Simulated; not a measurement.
# Mg5Sb2Se2: what a guessed cell relaxes into, part 2 of 3

The task: take a trial cell of Mg5Sb2Se2 to zero force and stress.

DFT PBE, scalar-relativistic, plane waves, PAW.

## 3. Rough relaxation on the coarse mesh

The input, input.yaml:

```yaml
crystal:
  lattice:
    - [6.53423463, 0.0, 0.0]
    - [0.0, 6.53423463, 0.0]
    - [0.0, 0.0, 4.32712754]
  atoms:
    - { symbol: Mg, position: [0.728746, 0.271254, 0.5] }
    - { symbol: Mg, position: [0.271254, 0.728746, 0.5] }
    - { symbol: Mg, position: [0.0, 0.0, 0.0] }
    - { symbol: Mg, position: [0.728746, 0.728746, 0.5] }
    - { symbol: Mg, position: [0.271254, 0.271254, 0.5] }
    - { symbol: Sb, position: [0.5, 0.0, 0.0] }
    - { symbol: Sb, position: [0.0, 0.5, 0.0] }
    - { symbol: Se, position: [0.0, 0.0, 0.5] }
    - { symbol: Se, position: [0.5, 0.5, 0.5] }
basis:
  ecutwfc: 420
kpoints:
  mp_grid: { grid: [4, 4, 4] }
hamiltonian:
  xc: pbe
scf:
  occupations: { method: gaussian, width: 0.1 }
  lower_state_search: "off"
output:
  forces: true
  stress: true
  eigenvalues: true
relax:
  adjacent_minimum: "off"
  f_tol: 0.04
  max_steps: 70
  cell: { stress_tol: 0.4 }
```

Launch:

```
$ dft run input.yaml --threads 1 --pin off --max-ram 2560MiB --backend cpu --events-out ev --progress --plain --runs-dir out
```

Standard output:

```text
Warning: RAYON_NUM_THREADS=1 ignored (pool sized by the plan → 1); use --threads N
Engine: dft, x86_64-unknown-linux-gnu
Pseudopotentials: kind: paw
Pseudopotential: Mg, paw, valence charge 10, recommended cutoff 420 eV (normal), Mg.paw
Pseudopotential: Sb, paw, valence charge 15, recommended cutoff 420 eV (normal), Sb.paw
Pseudopotential: Se, paw, valence charge 16, recommended cutoff 420 eV (normal), Se.paw
Functional definition: PBE
  parameter kappa = 0.804
  parameter beta = 0.06672455060314922
  exchange = pbe_x(kappa = kappa, mu = beta*pi^2/3)
  correlation = pbe_c(beta = beta)
Crystal: 9 atoms, lattice volume = 184.752 Å³
Basis set: ecut = 420 eV, 3603 PW (Γ), exchange–correlation on 90×90×60 points (8 copies of the dense FFT grid, shifted against one another)
Bands: 68, of which v1, the nominal top of the filled ones, is band 56 counted from 1 (55 counted from 0)
Symmetry: 16 space group operations
Space group: P4/mmm (ITA 123), of the structure as read, at distance tolerance 5.7e-5 Å
k-points: 18 of 64
Non-local potential: Mg, projectors of the file, l = 0: 3, l = 1: 2, l = 2: 1
Non-local potential: Sb, projectors of the file, l = 0: 2, l = 1: 2, l = 2: 2, l = 3: 2
Non-local potential: Se, projectors of the file, l = 0: 2, l = 1: 2, l = 2: 3, l = 3: 1
PAW form: soft (Blöchl's): semilocal exchange-correlation on the pseudo side does not see the compensation charge
PAW one-centre angular grid: Mg, 110 points (default); XC on 64 Gauss nodes
PAW one-centre angular grid: Sb, 590 points (default); XC on 64 Gauss nodes
PAW one-centre angular grid: Se, 590 points (default); XC on 64 Gauss nodes
Initial density: superposition of atomic densities (neutral atoms: chi_scale 0, normalization atom), corrected by the library's trained network
Initial wavefunctions: pseudopotential atomic-orbital guess
Functional: x = pbe(κ = 0.804, μ = 0.2195149727645171), c = pbe(β = 0.06672455060314922)
SCF iter   1: F=—  HF=-33525.474153 eV  |F-HF|=—  |Δ(HF+E_count)|=         —  Δρ=1.97e-3  dr2=2.58e-2  ethr=1.77e-3  ⟨swp⟩=8.6  Hψ=5306  notcnv=0  defer=7
preconditioner: auto → Resta (q_TF=auto, 2.510 Å⁻¹)  ε∞=3.7  [insulator: Δε(μ)=0.177 eV  Ē_g=9.434 eV  σ=0.100 eV  W_gap=0.78  n_scr=46 (ndim 8)  ℏωp=15.5 eV  f_vac=0.016  D(μ)=0.26/eV (n_scr^D=0)  ε∞_Penn≈3.7]
SCF iter   2: F=—  HF=-33525.469654 eV  |F-HF|=—  |Δ(HF+E_count)|=   4.50e-3  Δρ=1.26e-3  dr2=8.18e-3  ethr=2.30e-5  ⟨swp⟩=1.9  Hψ=1742  notcnv=0  defer=8
SCF iter   3: F=—  HF=-33525.468481 eV  |F-HF|=—  |Δ(HF+E_count)|=   1.17e-3  Δρ=3.62e-4  dr2=5.66e-4  ethr=7.30e-6  ⟨swp⟩=2.0  Hψ=2044  notcnv=0  defer=8
SCF iter   4: F=—  HF=-33525.468403 eV  |F-HF|=—  |Δ(HF+E_count)|=   7.84e-5  Δρ=1.45e-4  dr2=6.80e-5  ethr=5.05e-7  ⟨swp⟩=2.0  Hψ=2042  notcnv=0  defer=8
SCF iter   5: F=—  HF=-33525.468558 eV  |F-HF|=—  |Δ(HF+E_count)|=   1.55e-4  Δρ=4.64e-5  dr2=7.08e-6  ethr=6.07e-8  ⟨swp⟩=2.0  Hψ=2046  notcnv=0  defer=11
SCF iter   6: F=—  HF=-33525.468562 eV  |F-HF|=—  |Δ(HF+E_count)|=   3.87e-6  Δρ=1.79e-5  dr2=9.15e-7  ethr=6.32e-9  ⟨swp⟩=2.1  Hψ=2043  notcnv=0  defer=11
SCF iter   7: F=—  HF=-33525.468562 eV  |F-HF|=—  |Δ(HF+E_count)|=   7.11e-7  Δρ=6.19e-6  dr2=1.07e-7  ethr=8.17e-10  ⟨swp⟩=2.0  Hψ=2042  notcnv=0  defer=11
SCF iter   8: F=-33525.468563 eV  HF=-33525.468563 eV  |F-HF|=7.93e-10  |Δ(HF+E_count)|=   8.72e-8  Δρ=1.30e-6  dr2=4.81e-9  ethr=8.93e-11  ⟨swp⟩=10.1  Hψ=5306  notcnv=0
SCF 1 converged in 8 iterations: F = -33525.468563 eV  dr2 = 4.81e-9
relax step   1: F+E_penalty+E_count = -33525.46856256 eV  Δ(F+E_penalty+E_count) = +0.000e0 eV  max|allowed force component| = 2.839e0 eV/Å  Δτ_max = 0.0000 Å  P = +20.940 GPa  Ω = 184.752 Å³  (8 SCF iters, dr2 threshold 1.00e-7 eV, accepted)
Crystal: 9 atoms, lattice volume = 212.402 Å³
Basis set: ecut = 420 eV, 4163 PW (Γ), exchange–correlation on 90×90×60 points (8 copies of the dense FFT grid, shifted against one another)
Initial density: handed on by an earlier stage of this run
Initial wavefunctions: those handed on with the density
iter 1 solved again at ethr=1.37e-4 eV; its pass at ethr=3.10e-3 eV (dr2=1.53e-1 eV) is discarded
SCF iter   1: F=—  HF=-33528.529437 eV  |F-HF|=—  |Δ(HF+E_count)|=         —  Δρ=8.69e-3  dr2=1.53e-1  ethr=1.37e-4  ⟨swp⟩=2.1  Hψ=7526  notcnv=0
preconditioner: auto → LDOS  [metal: Δε(μ)=0.097 eV  Ē_g=8.051 eV  σ=0.100 eV  W_gap=0.50  n_scr=46 (ndim 8)  ℏωp=14.0 eV  f_vac=0.027  D(μ)=1.00/eV (n_scr^D=4)  β→1.0]
SCF iter   2: F=—  HF=-33528.496103 eV  |F-HF|=—  |Δ(HF+E_count)|=   3.33e-2  Δρ=3.55e-3  dr2=4.89e-2  ethr=1.37e-4  ⟨swp⟩=3.3  Hψ=2441  notcnv=0
SCF iter   3: F=—  HF=-33528.475171 eV  |F-HF|=—  |Δ(HF+E_count)|=   2.09e-2  Δρ=7.45e-4  dr2=2.06e-3  ethr=4.37e-5  ⟨swp⟩=2.4  Hψ=2359  notcnv=0  defer=85
SCF iter   4: F=—  HF=-33528.474259 eV  |F-HF|=—  |Δ(HF+E_count)|=   9.11e-4  Δρ=1.50e-4  dr2=3.13e-5  ethr=1.84e-6  ⟨swp⟩=2.1  Hψ=2067  notcnv=0  defer=85
SCF iter   5: F=—  HF=-33528.474607 eV  |F-HF|=—  |Δ(HF+E_count)|=   3.48e-4  Δρ=2.96e-5  dr2=1.50e-6  ethr=2.80e-8  ⟨swp⟩=2.0  Hψ=2124  notcnv=0  defer=85
SCF iter   6: F=-33528.474608 eV  HF=-33528.474608 eV  |F-HF|=1.73e-8  |Δ(HF+E_count)|=   4.93e-7  Δρ=7.15e-6  dr2=9.63e-8  ethr=8.04e-10  ⟨swp⟩=11.2  Hψ=6718  notcnv=0
SCF 2 converged in 6 iterations: F = -33528.474608 eV  dr2 = 9.63e-8
relax step   2: F+E_penalty+E_count = -33528.47460785 eV  Δ(F+E_penalty+E_count) = -3.006e0 eV  max|allowed force component| = 5.164e-1 eV/Å  Δτ_max = 0.0863 Å  P = +6.537 GPa  Ω = 212.402 Å³  energy of the carried Pulay correction = -3.007e-3 eV  (6 SCF iters, dr2 threshold 9.00e-7 eV, accepted)
Crystal: 9 atoms, lattice volume = 230.499 Å³
Basis set: ecut = 420 eV, 4523 PW (Γ), exchange–correlation on 90×90×60 points (8 copies of the dense FFT grid, shifted against one another)
iter 1 solved again at ethr=1.61e-5 eV; its pass at ethr=3.10e-3 eV (dr2=1.81e-2 eV) is discarded
SCF iter   1: F=—  HF=-33528.944509 eV  |F-HF|=—  |Δ(HF+E_count)|=         —  Δρ=2.62e-3  dr2=1.78e-2  ethr=1.61e-5  ⟨swp⟩=2.2  Hψ=6991  notcnv=0
preconditioner: auto → LDOS  [metal: Δε(μ)=0.108 eV  Ē_g=7.722 eV  σ=0.100 eV  W_gap=0.47  n_scr=62 (ndim 8)  ℏωp=13.4 eV  f_vac=0.027  D(μ)=1.22/eV (n_scr^D=4)  β→1.0]
SCF iter   2: F=—  HF=-33528.939462 eV  |F-HF|=—  |Δ(HF+E_count)|=   5.05e-3  Δρ=1.22e-3  dr2=5.20e-3  ethr=1.59e-5  ⟨swp⟩=2.2  Hψ=2448  notcnv=0
SCF iter   3: F=—  HF=-33528.937092 eV  |F-HF|=—  |Δ(HF+E_count)|=   2.37e-3  Δρ=2.87e-4  dr2=2.66e-4  ethr=4.64e-6  ⟨swp⟩=2.1  Hψ=2234  notcnv=0
SCF iter   4: F=—  HF=-33528.937441 eV  |F-HF|=—  |Δ(HF+E_count)|=   3.49e-4  Δρ=8.93e-5  dr2=2.97e-5  ethr=2.38e-7  ⟨swp⟩=2.0  Hψ=2142  notcnv=0
SCF iter   5: F=—  HF=-33528.937425 eV  |F-HF|=—  |Δ(HF+E_count)|=   1.54e-5  Δρ=2.24e-5  dr2=1.44e-6  ethr=2.65e-8  ⟨swp⟩=2.0  Hψ=2208  notcnv=0
SCF iter   6: F=-33528.937425 eV  HF=-33528.937425 eV  |F-HF|=6.01e-8  |Δ(HF+E_count)|=   3.02e-8  Δρ=5.30e-6  dr2=1.14e-7  ethr=8.04e-10  ⟨swp⟩=7.7  Hψ=6101  notcnv=0
SCF 3 converged in 6 iterations: F = -33528.937425 eV  dr2 = 1.14e-7
relax step   3: F+E_penalty+E_count = -33528.93742532 eV  Δ(F+E_penalty+E_count) = -4.628e-1 eV  max|allowed force component| = 2.447e-1 eV/Å  Δτ_max = 0.0049 Å  P = +1.762 GPa  Ω = 230.499 Å³  energy of the carried Pulay correction = -4.759e-3 eV  (6 SCF iters, dr2 threshold 9.00e-7 eV, accepted)
[... 11 lines left out ...]
relax step   4: F+E_penalty+E_count = -33528.99181534 eV  Δ(F+E_penalty+E_count) = -5.439e-2 eV  max|allowed force component| = 3.100e-2 eV/Å  Δτ_max = 0.0125 Å  P = +0.250 GPa  Ω = 237.497 Å³  energy of the carried Pulay correction = -5.398e-3 eV  (5 SCF iters, dr2 threshold 9.00e-7 eV, accepted)
[... 10 lines left out ...]
relax step   5: F+E_penalty+E_count = -33529.00286048 eV  Δ(F+E_penalty+E_count) = -1.105e-2 eV  max|allowed force component| = 3.083e-2 eV/Å  Δτ_max = 0.0000 Å  P = +0.351 GPa  Ω = 237.497 Å³  stress off target by 4.41e-1 GPa  SCF on the basis re-selected at this cell (its energy is not comparable with the rows above)  (5 SCF iters)
[... 10 lines left out ...]
relax step   6: F+E_penalty+E_count = -33529.00518994 eV  Δ(F+E_penalty+E_count) = -2.329e-3 eV  max|allowed force component| = 2.095e-3 eV/Å  Δτ_max = 0.0010 Å  P = +0.032 GPa  Ω = 239.252 Å³  energy of the carried Pulay correction = -1.301e-4 eV  (4 SCF iters, dr2 threshold 4.86e-7 eV, accepted)
iter 1 solved again at ethr=3.74e-7 eV; its pass at ethr=3.10e-3 eV (dr2=4.19e-4 eV) is discarded
SCF iter   1: F=—  HF=-33529.005103 eV  |F-HF|=—  |Δ(HF+E_count)|=         —  Δρ=9.91e-5  dr2=9.47e-7  ethr=3.74e-7  ⟨swp⟩=3.0  Hψ=8002  notcnv=0
preconditioner: auto → LDOS  [metal: Δε(μ)=0.035 eV  Ē_g=7.531 eV  σ=0.100 eV  W_gap=0.19  n_scr=62 (ndim 8)  ℏωp=13.1 eV  f_vac=0.026  D(μ)=1.18/eV (n_scr^D=4)  β→1.0]
SCF iter   2: F=—  HF=-33529.005321 eV  |F-HF|=—  |Δ(HF+E_count)|=   2.18e-4  Δρ=1.15e-5  dr2=1.10e-6  ethr=8.45e-10  ⟨swp⟩=2.4  Hψ=2328  notcnv=0
SCF iter   3: F=—  HF=-33529.005321 eV  |F-HF|=—  |Δ(HF+E_count)|=   3.60e-7  Δρ=3.77e-6  dr2=1.01e-7  ethr=8.45e-10  ⟨swp⟩=2.0  Hψ=2146  notcnv=0
SCF iter   4: F=-33529.005321 eV  HF=-33529.005321 eV  |F-HF|=1.55e-9  |Δ(HF+E_count)|=   2.89e-8  Δρ=6.72e-7  dr2=1.43e-9  ethr=5.14e-12  ⟨swp⟩=5.8  Hψ=5607  notcnv=0
SCF 7 converged in 4 iterations: F = -33529.005321 eV  dr2 = 1.43e-9
relax step   7: F+E_penalty+E_count = -33529.00532075 eV  Δ(F+E_penalty+E_count) = -1.308e-4 eV  max|allowed force component| = 2.080e-3 eV/Å  Δτ_max = 0.0000 Å  P = +0.030 GPa  Ω = 239.252 Å³  stress off target by 5.27e-2 GPa  SCF on the basis re-selected at this cell (its energy is not comparable with the rows above)  (4 SCF iters)
basis re-selected at this cell: Δ(F+E_penalty+E_count) = -1.308e-4 eV, ΔP = -0.001 GPa vs the last step (what re-selecting the basis moved, of the pressure what is left beyond the Pulay correction that the steps carried, after the strain that the cell walked since its last selection, with what the two solves' SCF thresholds leave and, on support functions, any second-order correction that the steps lacked; it is no measure of the basis error at this ecutwfc). This SCF's stress stands 5.27e-2 GPa from its target on what of the cell is left free (relax.cell.stress_tol is 4.00e-1 GPa) and its largest allowed force component is 2.08e-3 eV/Å (relax.f_tol is 4.00e-2 eV/Å): within both
SCF converged after 4 iterations
Free energy (F): -33529.005321 eV
Harris-Foulkes:  -33529.005321 eV  (|F-HF|=1.55e-9)
Internal energy: -33528.999426 eV  (E = F + TS)
E sigma→0 (E₀):  -33529.002373 eV
Entropy (-TS):   -0.005895 eV (-0.655 meV/atom)
Fermi energy:    6.644463 eV
--- Per-component energies (eV) ---
  E_band       = -3023.523905
  E_kinetic    = 1031.877937
  E_local      = -17521.481276  (includes V_loc(G=0)·N_el)
  E_nonlocal   = 7.175444
  E_hartree    = 7364.541257
  E_xc         = -630.089765
  E_vxc        = -575.756236  (∫ρ·V_xc dr)
  E_paw        = -14436.670998  (= ΣΔE_a)
  E_vpaw       = -694.422034  (= ΣTr[D̂ρ^β])
  E_aug_tail   = -0.001194  (compensation charges beyond the density's cutoff)
  E_ewald      = -9344.350830
  E_smearing   = -0.005895  (= −TS)
  E_closure    = 0.000000  (closes the sum)
  Σ components = -33529.005321   (vs F -33529.005321, Δ=0.00e0)
--- Forces (eV/Å), atoms counted from 1 ---
  atom   1  Mg     0.00207955    -0.00207955     0.00000000
  atom   2  Mg    -0.00207955     0.00207955     0.00000000
  atom   3  Mg     0.00000000     0.00000000     0.00000000
  atom   4  Mg     0.00207955     0.00207955     0.00000000
  atom   5  Mg    -0.00207955    -0.00207955     0.00000000
  atom   6  Sb    -0.00000000     0.00000000     0.00000000
  atom   7  Sb     0.00000000     0.00000000     0.00000000
  atom   8  Se    -0.00000000     0.00000000     0.00000000
  atom   9  Se     0.00000000     0.00000000     0.00000000
  max |Σ_I F_I| component: 3.90e-18 eV/Å
--- Stress (GPa, compression-positive) ---
        0.052680       0.000000       0.000000
        0.000000       0.052680       0.000000
        0.000000       0.000000      -0.014556
  P = ⅓ Tr σ = 0.0303 GPa (0.303 kbar)
--- Band table (eV; the first three rows and the last of 18) ---
  k-point 0: bands = ["-70.8130", "-70.3061", "-70.3059", "-70.3059", "-70.3057", "-42.3662", "-42.3434", "-42.3434", "-42.3431", "-42.3336", "-40.7585", "-40.7390", "-40.6538", "-40.6538", "-40.6324", "-37.5903", "-37.5591", "-37.5591", "-37.0647", "-37.0641", "-37.0641", "-37.0640", "-37.0595", "-37.0595", "-37.0593", "-37.0566", "-37.0564", "-37.0562", "-37.0562", "-37.0559", "-21.2502", "-21.2499", "-21.2490", "-21.2490", "-21.2304", "-21.2296", "-21.2135", "-21.2135", "-21.2079", "-21.2076", "-8.4529", "-6.5814", "-1.7780", "-1.5077", "0.6057", "0.6057", "1.2860", "2.1560", "2.1560", "4.4973", "5.5864", "5.5864", "6.3292", "6.4876", "6.5129", "6.5129", "6.6472", "6.7475", "6.8754", "7.9605", "9.1927", "9.1927", "10.0416", "10.7890", "11.5934", "11.5934", "11.7612", "11.8884"]
  k-point 1: bands = ["-70.8130", "-70.3061", "-70.3059", "-70.3059", "-70.3057", "-42.3675", "-42.3435", "-42.3435", "-42.3431", "-42.3336", "-40.7585", "-40.7390", "-40.6538", "-40.6538", "-40.6324", "-37.5887", "-37.5590", "-37.5590", "-37.0647", "-37.0641", "-37.0641", "-37.0640", "-37.0594", "-37.0594", "-37.0592", "-37.0567", "-37.0564", "-37.0562", "-37.0562", "-37.0559", "-21.2498", "-21.2495", "-21.2492", "-21.2492", "-21.2304", "-21.2296", "-21.2137", "-21.2137", "-21.2074", "-21.2072", "-8.3800", "-6.5546", "-1.7385", "-1.3435", "0.8026", "0.8026", "0.8046", "2.2760", "2.2760", "3.9087", "4.7598", "4.7725", "4.8790", "4.8790", "6.3815", "6.3815", "6.8689", "7.6419", "9.2453", "9.2453", "9.3244", "10.2852", "10.4942", "10.6704", "10.6704", "11.0183", "11.0972", "12.1977"]
  k-point 2: bands = ["-70.8130", "-70.3061", "-70.3059", "-70.3059", "-70.3057", "-42.3689", "-42.3435", "-42.3435", "-42.3431", "-42.3336", "-40.7585", "-40.7390", "-40.6538", "-40.6538", "-40.6324", "-37.5870", "-37.5589", "-37.5589", "-37.0647", "-37.0641", "-37.0641", "-37.0640", "-37.0594", "-37.0594", "-37.0592", "-37.0567", "-37.0564", "-37.0563", "-37.0563", "-37.0560", "-21.2495", "-21.2494", "-21.2494", "-21.2492", "-21.2304", "-21.2296", "-21.2138", "-21.2138", "-21.2070", "-21.2068", "-8.3038", "-6.5273", "-1.7352", "-1.1521", "0.5170", "1.0473", "1.0473", "2.4146", "2.4146", "3.2605", "3.8101", "4.1228", "4.2119", "4.2119", "6.2055", "6.2055", "7.6232", "8.7803", "9.2139", "9.5303", "9.5303", "10.5290", "10.5290", "10.6160", "10.9772", "10.9772", "11.5219", "12.0256"]
  k-point 17: bands = ["-70.8130", "-70.3060", "-70.3059", "-70.3059", "-70.3058", "-42.3689", "-42.3435", "-42.3435", "-42.3431", "-42.3336", "-40.7585", "-40.7390", "-40.6538", "-40.6538", "-40.6324", "-37.5870", "-37.5589", "-37.5589", "-37.0628", "-37.0628", "-37.0627", "-37.0627", "-37.0607", "-37.0607", "-37.0605", "-37.0584", "-37.0565", "-37.0563", "-37.0563", "-37.0562", "-21.2495", "-21.2493", "-21.2493", "-21.2492", "-21.2300", "-21.2300", "-21.2139", "-21.2137", "-21.2069", "-21.2069", "-8.2984", "-6.5263", "-1.3445", "-1.3445", "-0.0673", "0.7186", "0.7186", "2.3910", "2.3910", "3.2900", "5.1888", "5.2130", "5.2130", "6.2132", "6.3586", "6.4109", "6.5473", "6.8043", "7.4293", "7.4293", "8.4651", "8.6332", "10.2499", "10.2499", "11.4986", "11.4986", "11.7416", "12.0078"]
--- Relaxed structure (5 steps of the walk, 5 accepted, 2 SCFs on fresh bases) ---
  F+E_penalty+E_count = -33529.00532075 eV   max|allowed force component| = 2.080e-3 eV/Å   (the final SCF, on the basis selected at the relaxed cell)
  cell:  # Å, volume = 239.2524 Å³
    - [7.147960761046725, -1.767646763015488e-33, 0.0]
    - [-2.2095584537693598e-33, 7.147960761046725, 0.0]
    - [0.0, 0.0, 4.682653566334077]
  atoms:
    - { symbol: Mg, position: [0.7400736864396528, 0.259926313560347, 0.49999999999999994] }
    - { symbol: Mg, position: [0.259926313560347, 0.7400736864396528, 0.49999999999999994] }
    - { symbol: Mg, position: [-6.452694187824065e-20, 4.7934299680979866e-20, 0.0] }
    - { symbol: Mg, position: [0.7400736864396528, 0.7400736864396528, 0.49999999999999994] }
    - { symbol: Mg, position: [0.259926313560347, 0.259926313560347, 0.49999999999999994] }
    - { symbol: Sb, position: [0.49999999999999994, 4.793429968097992e-20, 0.0] }
    - { symbol: Sb, position: [-6.452694187824128e-20, 0.49999999999999994, 0.0] }
    - { symbol: Se, position: [-6.452694187824233e-20, 4.7934299680980143e-20, 0.49999999999999994] }
    - { symbol: Se, position: [0.49999999999999994, 0.49999999999999994, 0.49999999999999994] }
```

Wall time 3.7 min (1 thread of Intel Xeon at 2.50GHz (Skylake/Cascade Lake), shared host); peak memory 0.62 GiB.

Relaxation path:

| step | E - E(step 1) (eV/cell) | largest force component (eV/Å) | pressure (GPa) | volume (Å³) |
| --- | --- | --- | --- | --- |
| 1 | 0.0000 | 2.8393 | 20.94 | 184.75 |
| 2 | -3.0060 | 0.5164 | 6.54 | 212.40 |
| 3 | -3.4689 | 0.2447 | 1.76 | 230.50 |
| 4 | -3.5233 | 0.0310 | 0.25 | 237.50 |
| 5 | -3.5343 | 0.0308 | 0.35 | 237.50 |
| 6 | -3.5366 | 0.0021 | 0.03 | 239.25 |
| 7 | -3.5368 | 0.0021 | 0.03 | 239.25 |

Step 1 is the start. Steps 5, 7 each repeat the geometry before them on a plane-wave basis chosen anew, so the energy can jump there without any move.

|  | before | after | change |
| --- | --- | --- | --- |
| a (Å) | 6.534 | 7.148 | +9.4 % |
| b (Å) | 6.534 | 7.148 | +9.4 % |
| c (Å) | 4.327 | 4.683 | +8.2 % |
| volume (Å³/atom) | 20.53 | 26.58 | +29.5 % |
| shortest distance (Å) | 2.114 | 2.341 | +10.8 % |
| space group (0.01 Å) | P4/mmm | P4/mmm | same |

The run keeps the 16 symmetry operations of the start, so it could not have lowered the symmetry.

(Continued in part 3 of 3.)
